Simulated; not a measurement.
# CH3F3OSW: a spread of methods and bases

Aim: run CH3F3OSW under a spread of inputs, and see what each costs and gives.

Computed with an electronic-structure code, Gaussian basis. Level: the settings change from run to run.

### 1 The molecule

An earlier PBE0-D4 in a triple-zeta def2 set relaxation fixed the geometry. W takes a core potential in def2 sets; no spin-orbit term is included.

10 atoms, charge 0, spin multiplicity 1.

Atoms are counted from 1 here; the program's logs count them from 0.

Bond lengths: C1–O2 1.400 Å, C1–H8 1.092 Å, C1–H9 1.092 Å, C1–H10 1.094 Å, O2–W3 1.836 Å, W3–F4 1.858 Å, W3–F5 1.873 Å, W3–F6 1.857 Å, W3–S7 2.106 Å. Angles: O2–C1–H8 108.7°, O2–C1–H9 109.7°, O2–C1–H10 109.4°, H8–C1–H9 109.5°, H8–C1–H10 109.7°, H9–C1–H10 109.9°, C1–O2–W3 144.5°, O2–W3–F4 148.9°, O2–W3–F5 85.0°, O2–W3–F6 90.1°, O2–W3–S7 105.3°, F4–W3–F5 82.7°, F4–W3–F6 85.7°, F4–W3–S7 105.6°, F5–W3–F6 148.6°, F5–W3–S7 105.6°, F6–W3–S7 105.7°.

### 2 B2PLYP/def2-SVP

File in.yaml:

```yaml
crystal:
  periodic: [false, false, false]
  atoms:
    - {symbol: C, position_ang: [0.582508, -1.670628, -0.020965]}
    - {symbol: O, position_ang: [0.421480, -0.356931, 0.435710]}
    - {symbol: W, position_ang: [-0.399850, 1.250756, 0.104193]}
    - {symbol: F, position_ang: [-1.954769, 2.192874, -0.276621]}
    - {symbol: F, position_ang: [-0.674961, 0.568442, -1.617986]}
    - {symbol: F, position_ang: [-0.942958, 1.342773, 1.877645]}
    - {symbol: S, position_ang: [1.166589, 2.645696, -0.083719]}
    - {symbol: H, position_ang: [1.645669, -1.918962, -0.004345]}
    - {symbol: H, position_ang: [0.038130, -2.356058, 0.632050]}
    - {symbol: H, position_ang: [0.201263, -1.749061, -1.043162]}
basis:
  gaussian: {orbitals: def2-SVP}
hamiltonian: {xc: {name: B2PLYP}}
output: {forces: true}
```

Launch:

```
$ dft run in.yaml --threads 4 --pin off --events-out ev --progress --plain --max-ram 11315MiB
```

The program printed, shortened:

```text
Functional definition: B2PLYP
  name "B2PLYP"
  cite "Grimme, J. Chem. Phys. 124, 034108 (2006) doi:10.1063/1.2148954"
  cite "Becke, Phys. Rev. A 38, 3098 (1988) doi:10.1103/PhysRevA.38.3098"
  cite "Lee, Yang & Parr, Phys. Rev. B 37, 785 (1988) doi:10.1103/PhysRevB.37.785"
[...]
1284 factors; integrals over basis functions are off by at most 1.4e-3 eV
[...]
mean field -23908.98309471 eV, -878.6389226399 hartree, gradient 2.9e-6 eV, S^2 0.000000; 0 other end points of the search recorded, 0 dependent functions left out
10 core orbitals not correlated: weight in the atoms' cores, before any rotation towards them, 1.000 or more for the frozen orbitals, at most 0.000 for the correlated occupied ones
reference -23908.98329957 eV, -878.6389301682 hartree; 27, 27 occupied and 98, 98 virtual orbitals, 1284 factors
second order -47.62164442 eV of doubles, -0.00000000 eV of singles
[...]
Total energy: -23921.84114356 eV, -879.1114472196 hartree
Atom 0 at     0.582508    -1.670628    -0.020965 Å, force     0.071650    -0.083068     0.061077 eV/Å
Atom 1 at     0.421480    -0.356931     0.435710 Å, force     0.338577    -0.440291     0.117758 eV/Å
Atom 2 at    -0.399850     1.250756     0.104193 Å, force    -0.334462    -0.160588     0.132493 eV/Å
Atom 3 at    -1.954769     2.192874    -0.276621 Å, force    -0.624710     0.448506    -0.168059 eV/Å
Atom 4 at    -0.674961     0.568442    -1.617986 Å, force    -0.033662    -0.250317    -0.672105 eV/Å
Atom 5 at    -0.942958     1.342773     1.877645 Å, force    -0.185400     0.103275     0.736220 eV/Å
Atom 6 at     1.166589     2.645696    -0.083719 Å, force     0.738383     0.660103    -0.098577 eV/Å
Atom 7 at     1.645669    -1.918962    -0.004345 Å, force     0.238487    -0.091647    -0.009424 eV/Å
Atom 8 at     0.038130    -2.356058     0.632050 Å, force    -0.117804    -0.177286     0.132744 eV/Å
Atom 9 at     0.201263    -1.749061    -1.043162 Å, force    -0.091058    -0.008687    -0.232127 eV/Å
Dipole moment:     0.344512    -0.693908    -0.005684 e Å
```

It took 10 s on 4 threads of Arm Neoverse V1, shared host; peak memory 0.53 GiB.

Largest force 0.995 eV/Å, dipole 3.72 D.

### 3 BHLYP/def2-TZVPD

Set apart from the defaults: atoms shaken by 0.08 Å, D3(BJ) dispersion.

File in.yaml:

```yaml
crystal:
  periodic: [false, false, false]
  atoms:
    - {symbol: C, position_ang: [0.545141, -1.630226, 0.039347]}
    - {symbol: O, position_ang: [0.380427, -0.310487, 0.369465]}
    - {symbol: W, position_ang: [-0.403589, 1.280649, 0.036099]}
    - {symbol: F, position_ang: [-1.895437, 2.222098, -0.214708]}
    - {symbol: F, position_ang: [-0.683746, 0.608368, -1.719152]}
    - {symbol: F, position_ang: [-0.920592, 1.517347, 1.834336]}
    - {symbol: S, position_ang: [1.164803, 2.616082, -0.112438]}
    - {symbol: H, position_ang: [1.647628, -1.980714, -0.138581]}
    - {symbol: H, position_ang: [-0.020208, -2.284800, 0.544680]}
    - {symbol: H, position_ang: [0.168131, -1.643699, -1.059182]}
basis:
  gaussian: {orbitals: def2-TZVPD}
hamiltonian: {xc: {name: BHLYP}, dispersion: d3bj}
```

The command is unchanged.

The program printed:

```text
Functional definition: BHLYP
  name "BHLYP"
  cite "Becke, J. Chem. Phys. 98, 1372 (1993) doi:10.1063/1.464304"
  cite "Becke, Phys. Rev. A 38, 3098 (1988) doi:10.1103/PhysRevA.38.3098"
  cite "Lee, Yang & Parr, Phys. Rev. B 37, 785 (1988) doi:10.1103/PhysRevB.37.785"
  parameter a = 0.5
  exchange = (1 - a)*b88_x + a*exact_x
  correlation = lyp_c
2066 factors; their error is unknown
mean field evaluation 1: about -23935.9726 eV, gradient 8.1e1 eV
mean field evaluation 2: about -23895.9010 eV, gradient 1.8e2 eV
mean field evaluation 4: about -23946.5920 eV, gradient 1.1e1 eV
mean field evaluation 8: about -23946.8565 eV, gradient 7.2e-2 eV
mean field evaluation 16: about -23947.0135 eV, gradient 5.3e-4 eV
mean field -23947.01346331 eV, -880.0365129079 hartree, gradient 6.7e-5 eV, S^2 0.000000; 0 other end points of the search recorded, 0 dependent functions left out
reference -23947.01369576 eV, -880.0365214504 hartree; 37, 37 occupied and 276, 276 virtual orbitals, 2066 factors
Total energy: -23947.42947244 eV, -880.0518009616 hartree
```

Run time: 8.5 s. Hardware: 4 threads of Arm Neoverse V1, shared host; peak memory 0.94 GiB.

### 4 wB97X/def2-TZVPP

This run has unrestricted orbitals.

File in.yaml:

```yaml
crystal:
  periodic: [false, false, false]
  atoms:
    - {symbol: C, position_ang: [0.582508, -1.670628, -0.020965]}
    - {symbol: O, position_ang: [0.421480, -0.356931, 0.435710]}
    - {symbol: W, position_ang: [-0.399850, 1.250756, 0.104193]}
    - {symbol: F, position_ang: [-1.954769, 2.192874, -0.276621]}
    - {symbol: F, position_ang: [-0.674961, 0.568442, -1.617986]}
    - {symbol: F, position_ang: [-0.942958, 1.342773, 1.877645]}
    - {symbol: S, position_ang: [1.166589, 2.645696, -0.083719]}
    - {symbol: H, position_ang: [1.645669, -1.918962, -0.004345]}
    - {symbol: H, position_ang: [0.038130, -2.356058, 0.632050]}
    - {symbol: H, position_ang: [0.201263, -1.749061, -1.043162]}
basis:
  gaussian: {orbitals: def2-TZVPP}
magnetization: {spin_polarized: true, initial_magnetization: 0}
hamiltonian: {xc: {name: wB97X}}
output: {forces: true}
```

Same command.

The program printed, shortened:

```text
Functional definition: wB97X
  name "wB97X"
  cite "Chai & Head-Gordon, J. Chem. Phys. 128, 084106 (2008) doi:10.1063/1.2834918"
  cite "Becke, J. Chem. Phys. 107, 8554 (1997) doi:10.1063/1.475007"
[...]
  # The coefficients of nought are those of the uniform gas.
[...]
      + exact_x_lr(omega)
[...]
      + integral(e_c_pw_opposite_spin*poly(b97_u_opposite, 1, cos1, cos2, cos3, cos4))
1607 factors; their error is unknown
328 factors; integrals over basis functions are off by at most 9.5e-6 eV
[...]
mean field -23954.34138644 eV, -880.3058091159 hartree, gradient 3.8e-5 eV, S^2 0.000000; 0 other end points of the search recorded, 0 dependent functions left out
[...]
reference -23954.34134937 eV, -880.3058077537 hartree; 37, 37 occupied and 258, 258 virtual orbitals, 1607 factors
Total energy: -23954.34134937 eV, -880.3058077537 hartree
Atom 0 at     0.582508    -1.670628    -0.020965 Å, force     0.054966    -0.303601    -0.101820 eV/Å
Atom 1 at     0.421480    -0.356931     0.435710 Å, force    -0.152137     0.238913     0.112159 eV/Å
Atom 2 at    -0.399850     1.250756     0.104193 Å, force     0.586114     0.354069    -0.041661 eV/Å
Atom 3 at    -1.954769     2.192874    -0.276621 Å, force    -0.086594    -0.042150     0.011900 eV/Å
Atom 4 at    -0.674961     0.568442    -1.617986 Å, force    -0.063878    -0.053702    -0.046796 eV/Å
Atom 5 at    -0.942958     1.342773     1.877645 Å, force    -0.061315    -0.032040     0.027424 eV/Å
Atom 6 at     1.166589     2.645696    -0.083719 Å, force    -0.265240    -0.216393     0.035599 eV/Å
Atom 7 at     1.645669    -1.918962    -0.004345 Å, force    -0.074487     0.009053    -0.006386 eV/Å
Atom 8 at     0.038130    -2.356058     0.632050 Å, force     0.038394     0.044962    -0.045058 eV/Å
Atom 9 at     0.201263    -1.749061    -1.043162 Å, force     0.024176     0.000890     0.054639 eV/Å
Dipole moment:     0.269609    -0.690589     0.011074 e Å
```

It took 35 s on 4 threads of Arm Neoverse V1, shared host; peak memory 1.6 GiB.

Largest force 0.686 eV/Å, dipole 3.56 D, ⟨S²⟩ 0.000.

### 5 BLYP/def2-SVPD

Options: charge -1, multiplicity 2, D4 dispersion, high accuracy.

Edit in.yaml of step 4 so:

```diff
@@ -14,5 +14,6 @@
 basis:
-  gaussian: {orbitals: def2-TZVPP}
-magnetization: {spin_polarized: true, initial_magnetization: 0}
-hamiltonian: {xc: {name: wB97X}}
-output: {forces: true}
+  gaussian: {orbitals: def2-SVPD}
+total_charge: -1
+magnetization: {spin_polarized: true, initial_magnetization: 1}
+hamiltonian: {xc: {name: BLYP}, dispersion: d4}
+accuracy: high
```

Same command.

The program printed, shortened:

```text
Functional definition: BLYP
  name "BLYP"
  cite "Becke, Phys. Rev. A 38, 3098 (1988) doi:10.1103/PhysRevA.38.3098"
  cite "Lee, Yang & Parr, Phys. Rev. B 37, 785 (1988) doi:10.1103/PhysRevB.37.785"
[...]
3980 factors; integrals over basis functions are off by at most 3.8e-9 eV
[...]
mean field -23939.35137887 eV, -879.7549364985 hartree, gradient 5.0e-8 eV, S^2 0.752665; 8 other end points of the search recorded, 0 dependent functions left out
reference -23939.35143916 eV, -879.7549387140 hartree; 38, 37 occupied and 160, 161 virtual orbitals, 3980 factors
Total energy: -23939.97934770 eV, -879.7780139271 hartree
```

Run time: 29 s. Hardware: 4 threads of Arm Neoverse V1, shared host; peak memory 1.4 GiB.

⟨S²⟩ 0.753.

### 6 PBE/ANO-RCC-VTZP

Set apart from the defaults: charge -1, multiplicity 2, D3(BJ) dispersion.

Edit in.yaml of step 5 so:

```diff
@@ -14,6 +14,6 @@
 basis:
-  gaussian: {orbitals: def2-SVPD}
+  gaussian: {orbitals: ANO-RCC-VTZP}
 total_charge: -1
 magnetization: {spin_polarized: true, initial_magnetization: 1}
-hamiltonian: {xc: {name: BLYP}, dispersion: d4}
-accuracy: high
+hamiltonian: {xc: {name: PBE}, dispersion: d3bj}
+output: {forces: true}
```

Launched as before.

The program printed, shortened:

```text
Functional definition: PBE
  name "PBE"
  cite "Perdew, Burke & Ernzerhof, Phys. Rev. Lett. 77, 3865 (1996) doi:10.1103/PhysRevLett.77.3865"
  parent pbe
[...]
2569 factors; their error is unknown
[...]
mean field -461497.89673669 eV, -16959.7348905638 hartree, gradient 3.5e-6 eV, S^2 0.753206; 10 other end points of the search recorded, 0 dependent functions left out
[...]
reference -461497.89680872 eV, -16959.7348932109 hartree; 68, 67 occupied and 262, 263 virtual orbitals, 2569 factors
Total energy: -461498.14143836 eV, -16959.7438831844 hartree
Relativity: scalar
Atom 0 at     0.582508    -1.670628    -0.020965 Å, force    -0.110724     0.743910    -0.239285 eV/Å
Atom 1 at     0.421480    -0.356931     0.435710 Å, force     0.826204    -2.534568     1.633921 eV/Å
Atom 2 at    -0.399850     1.250756     0.104193 Å, force     1.353738     1.387407    -1.166134 eV/Å
Atom 3 at    -1.954769     2.192874    -0.276621 Å, force    -2.261247     0.947841    -0.118389 eV/Å
Atom 4 at    -0.674961     0.568442    -1.617986 Å, force    -0.518320    -0.980271    -1.845792 eV/Å
Atom 5 at    -0.942958     1.342773     1.877645 Å, force    -0.931629    -0.059454     2.209406 eV/Å
Atom 6 at     1.166589     2.645696    -0.083719 Å, force     1.483725     1.274568    -0.114165 eV/Å
Atom 7 at     1.645669    -1.918962    -0.004345 Å, force     0.362348    -0.216467    -0.048540 eV/Å
Atom 8 at     0.038130    -2.356058     0.632050 Å, force    -0.117429    -0.275161     0.154182 eV/Å
Atom 9 at     0.201263    -1.749061    -1.043162 Å, force    -0.086667    -0.287806    -0.465204 eV/Å
Dipole moment:    -0.057606    -0.494481     0.070438 e Å
```

It took 75 s on 4 threads of Arm Neoverse V1, shared host; peak memory 1.8 GiB.

Largest force 3.127 eV/Å, ⟨S²⟩ 0.753.

(Continued in part 2 of 2.)
